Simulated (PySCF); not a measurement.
**B2PH5F− (SMILES BP[BH2-]F) at r2SCAN/cc-pVDZ**

What is the vertical ionisation energy of B2PH5F− at r2SCAN/cc-pVDZ? 

Program for the calculation: PySCF 2.14.0.

2 further runs of the same task are left out: 2 set aside as unsound or not needed.

## 1. The molecule

B2PH5F−: 9 atoms, total charge -1, spin state singlet. SMILES: `BP[BH2-]F`. The shape is that of a GFN2-xTB optimisation. This is one conformer, not always the lowest.

Bond lengths: B1–P2 1.809 Å, P2–B3 2.041 Å, B3–F4 1.405 Å, B1–H5 1.181 Å, B1–H6 1.181 Å, P2–H7 1.386 Å, B3–H8 1.204 Å, B3–H9 1.207 Å. Some angles: B1–P2–B3 107.6°, P2–B3–F4 109.6°, B1–P2–H7 101.5°, B3–P2–H7 104.4°, P2–B1–H5 122.3°, P2–B1–H6 119.0°, P2–B3–H8 105.6°, P2–B3–H9 106.8°, F4–B3–H8 110.5°, F4–B3–H9 109.7°.

## 2. The energy at r2SCAN/cc-pVDZ

job.py reads:

```python
from pyscf import gto, dft

mol = gto.M(
    atom=[
    ('B', (-0.169690, 1.612660, -0.545980)),
    ('P', (0.923330, 0.350180, 0.150510)),
    ('B', (-0.083310, -1.424890, 0.118010)),
    ('F', (0.719370, -2.433460, 0.678060)),
    ('H', (-0.440190, 2.603570, 0.036160)),
    ('H', (-0.519680, 1.510580, -1.669710)),
    ('H', (0.944830, 0.710150, 1.488410)),
    ('H', (-0.298450, -1.653510, -1.043900)),
    ('H', (-1.076200, -1.275280, 0.788440)),
],
    charge=-1,
    max_memory=1860,
    basis='cc-pvdz',
    verbose=4,
)

mf = dft.RKS(mol, xc='r2scan')
mf.grids.level = 4
mf.conv_tol = 1e-10
mf.kernel()
if not mf.converged:
    mf = mf.newton().run(mf.mo_coeff, mf.mo_occ)

e_final = mf.e_tot
print('E = %.10f Eh' % e_final)
```

Run with:

```bash
$ OMP_NUM_THREADS=1 python job.py
```

The log of the run:

```text
PySCF version 2.14.0

[INPUT] num. atoms = 9
[INPUT] num. electrons = 40
[INPUT] charge = -1
[INPUT] spin (= nelec alpha-beta = 2S) = 0
[INPUT] symmetry False subgroup None
[INPUT] Mole.unit = angstrom
[INPUT] Symbol           X                Y                Z      unit          X                Y                Z       unit  Magmom
[INPUT]  1 B     -0.169690000000   1.612660000000  -0.545980000000 AA   -0.320667626077   3.047485732041  -1.031752669490 Bohr   0.0
[INPUT]  2 P      0.923330000000   0.350180000000   0.150510000000 AA    1.744840822595   0.661744294300   0.284422679008 Bohr   0.0
[INPUT]  3 B     -0.083310000000  -1.424890000000   0.118010000000 AA   -0.157433083438  -2.692651857632   0.223006579960 Bohr   0.0
[INPUT]  4 F      0.719370000000  -2.433460000000   0.678060000000 AA    1.359412282228  -4.598572935084   1.281347696023 Bohr   0.0
[INPUT]  5 H     -0.440190000000   2.603570000000   0.036160000000 AA   -0.831838542772   4.920034246134   0.068332496664 Bohr   0.0
[INPUT]  6 H     -0.519680000000   1.510580000000  -1.669710000000 AA   -0.982052872414   2.854582489245  -3.155294607448 Bohr   0.0
[INPUT]  7 H      0.944830000000   0.710150000000   1.488410000000 AA    1.785469934273   1.341989007360   2.812687261064 Bohr   0.0
[INPUT]  8 H     -0.298450000000  -1.653510000000  -1.043900000000 AA   -0.563988761876  -3.124681044230  -1.972685101433 Bohr   0.0
[INPUT]  9 H     -1.076200000000  -1.275280000000   0.788440000000 AA   -2.033723255257  -2.409929932135   1.489935665652 Bohr   0.0

nuclear repulsion = 134.528784183567
number of shells = 35
number of NR pGTOs = 154
number of NR cGTOs = 85
basis = cc-pvdz
ecp = {}

******** <class 'pyscf.dft.rks.RKS'> ********
method = RKS
initial guess = minao
damping factor = 0
level_shift factor = 0
DIIS = <class 'pyscf.scf.diis.CDIIS'>
diis_start_cycle = 1
diis_space = 8
diis_damp = 0
SCF conv_tol = 1e-10
SCF conv_tol_grad = None
SCF max_cycles = 50
direct_scf = True
direct_scf_tol = 1e-13
XC library pyscf.dft.libxc version 7.0.0
    S. Lehtola, C. Steigemann, M. J.T. Oliveira, and M. A.L. Marques.,  SoftwareX 7, 1–5 (2018)
XC functionals = r2scan
    J. W. Furness, A. D. Kaplan, J. Ning, J. P. Perdew, and J. Sun.,  J. Phys. Chem. Lett. 11, 8208-8215 (2020)
    J. W. Furness, A. D. Kaplan, J. Ning, J. P. Perdew, and J. Sun.,  J. Phys. Chem. Lett. 11, 9248-9248 (2020)
    J. W. Furness, A. D. Kaplan, J. Ning, J. P. Perdew, and J. Sun.,  J. Phys. Chem. Lett. 11, 8208-8215 (2020)
    J. W. Furness, A. D. Kaplan, J. Ning, J. P. Perdew, and J. Sun.,  J. Phys. Chem. Lett. 11, 9248-9248 (2020)
radial grids:
    Treutler-Ahlrichs [JCP 102, 346 (1995); DOI:10.1063/1.469408] (M4) radial grids

becke partition: Becke, JCP 88, 2547 (1988); DOI:10.1063/1.454033
pruning grids: <function nwchem_prune>
grids dens level: 4
symmetrized grids: False
atomic radii adjust function: <function treutler_atomic_radii_adjust>
small_rho_cutoff = 0
Set gradient conv threshold to 1e-05
Initial guess from minao.
tot grids = 192664
init E= -493.80843002738
  HOMO = -0.281708557048265  LUMO = -0.142189913920848  gap/eV = 3.79650
cycle= 1 E= -493.783358158261  delta_E= 0.0251  |g|= 0.583  |ddm|= 2.59
  HOMO = 0.0728244816001116  LUMO = 0.151249750111973  gap/eV = 2.13406
cycle= 2 E= -493.695515594514  delta_E= 0.0878  |g|= 0.941  |ddm|= 2.21
  HOMO = -0.00749924289385362  LUMO = 0.123330573239599  gap/eV = 3.56006
cycle= 3 E= -493.865399519014  delta_E= -0.17  |g|= 0.121  |ddm|= 1.44
  HOMO = -0.0265201054077613  LUMO = 0.103080695499452  gap/eV = 3.52662
cycle= 4 E= -493.868899121031  delta_E= -0.0035  |g|= 0.0383  |ddm|= 0.16
  HOMO = -0.0271125721016743  LUMO = 0.105509361557154  gap/eV = 3.60883
cycle= 5 E= -493.869227816059  delta_E= -0.000329  |g|= 0.0223  |ddm|= 0.0717
  HOMO = -0.0257222250226432  LUMO = 0.105019565444299  gap/eV = 3.55767
cycle= 6 E= -493.869435030607  delta_E= -0.000207  |g|= 0.00592  |ddm|= 0.0366
  HOMO = -0.025970202167283  LUMO = 0.105196516933511  gap/eV = 3.56923
cycle= 7 E= -493.869448257421  delta_E= -1.32e-05  |g|= 0.00143  |ddm|= 0.00869
  HOMO = -0.0260223473148278  LUMO = 0.105104088383111  gap/eV = 3.56813
cycle= 8 E= -493.869448979963  delta_E= -7.23e-07  |g|= 0.000347  |ddm|= 0.00213
  HOMO = -0.0260194351674716  LUMO = 0.105116051097237  gap/eV = 3.56838
cycle= 9 E= -493.869449023391  delta_E= -4.34e-08  |g|= 8.99e-05  |ddm|= 0.000552
  HOMO = -0.026025164144631  LUMO = 0.10510957795104  gap/eV = 3.56836
cycle= 10 E= -493.869449026218  delta_E= -2.83e-09  |g|= 2.12e-05  |ddm|= 0.000157
  HOMO = -0.0260268212216834  LUMO = 0.105108215256978  gap/eV = 3.56837
cycle= 11 E= -493.869449026377  delta_E= -1.58e-10  |g|= 6.55e-06  |ddm|= 3.83e-05
  HOMO = -0.0260263509028178  LUMO = 0.105108479393116  gap/eV = 3.56836
cycle= 12 E= -493.869449026391  delta_E= -1.46e-11  |g|= 1.34e-06  |ddm|= 9.73e-06
  HOMO = -0.0260264230020404  LUMO = 0.105108440682392  gap/eV = 3.56836
Extra cycle  E= -493.869449026395  delta_E= -3.64e-12  |g|= 1.94e-06  |ddm|= 3.77e-06
converged SCF energy = -493.869449026395
E = -493.8694490264 Eh
```

It took 29 s on 1 thread of Arm Neoverse V1, shared host; peak memory 0.46 GiB.

## 3. Doublet neutral B2PH5F, same level

job.py reads:

```python
from pyscf import gto, dft

mol = gto.M(
    atom='''
B       -0.169690       1.612660      -0.545980
P        0.923330       0.350180       0.150510
B       -0.083310      -1.424890       0.118010
F        0.719370      -2.433460       0.678060
H       -0.440190       2.603570       0.036160
H       -0.519680       1.510580      -1.669710
H        0.944830       0.710150       1.488410
H       -0.298450      -1.653510      -1.043900
H       -1.076200      -1.275280       0.788440
''',
    max_memory=1860,
    verbose=3,
    basis='cc-pvdz',
    spin=1,
)

mf = dft.UKS(mol, xc='r2scan')
mf.conv_tol = 1e-10
mf.grids.level = 4
mf.kernel()
if not mf.converged:
    mf = mf.newton().run(mf.mo_coeff, mf.mo_occ)

etot = mf.e_tot
print(f'total energy: {etot:.8f} hartree')
```

Run with:

```bash
$ OMP_NUM_THREADS=1 python job.py
```

The log of the run:

```text
WARN: HOMO -0.281708557048266 >= LUMO -0.281708557048264

converged SCF energy = -493.740807228376  <S^2> = 0.75690914  2S+1 = 2.0068972
total energy: -493.74080723 hartree
```

It took 68 s on 1 thread of Arm Neoverse V1, shared host; peak memory 0.48 GiB.

## 4. Outcome

At r2SCAN/cc-pVDZ:

| quantity | value |
| --- | --- |
| singlet B2PH5F−: total energy | -493.86945 Eh |
| singlet B2PH5F−: HOMO energy | -0.71 eV |
| singlet B2PH5F−: LUMO energy | 2.86 eV |
| singlet B2PH5F−: HOMO–LUMO gap (to an unbound level, set by the basis) | 3.57 eV |
| doublet neutral B2PH5F: total energy | -493.74081 Eh |
| doublet neutral B2PH5F: dipole moment | 3.09 D |
| doublet neutral B2PH5F: HOMO energy (highest over α and β) | -6.93 eV |
| doublet neutral B2PH5F: LUMO energy (lowest over α and β) | -6.22 eV |
| doublet neutral B2PH5F: ⟨S²⟩ | 0.757 |
| vertical detachment energy (to the doublet neutral) | 3.501 eV |

**Reading.** Removing an electron at fixed nuclei costs 3.50 eV (338 kJ/mol). The negative HOMO energy of the first species, 0.71 eV, lies 2.79 eV below that difference. Mulliken charges (doublet neutral B2PH5F) run from -0.19 on F4 to +0.12 on P2.
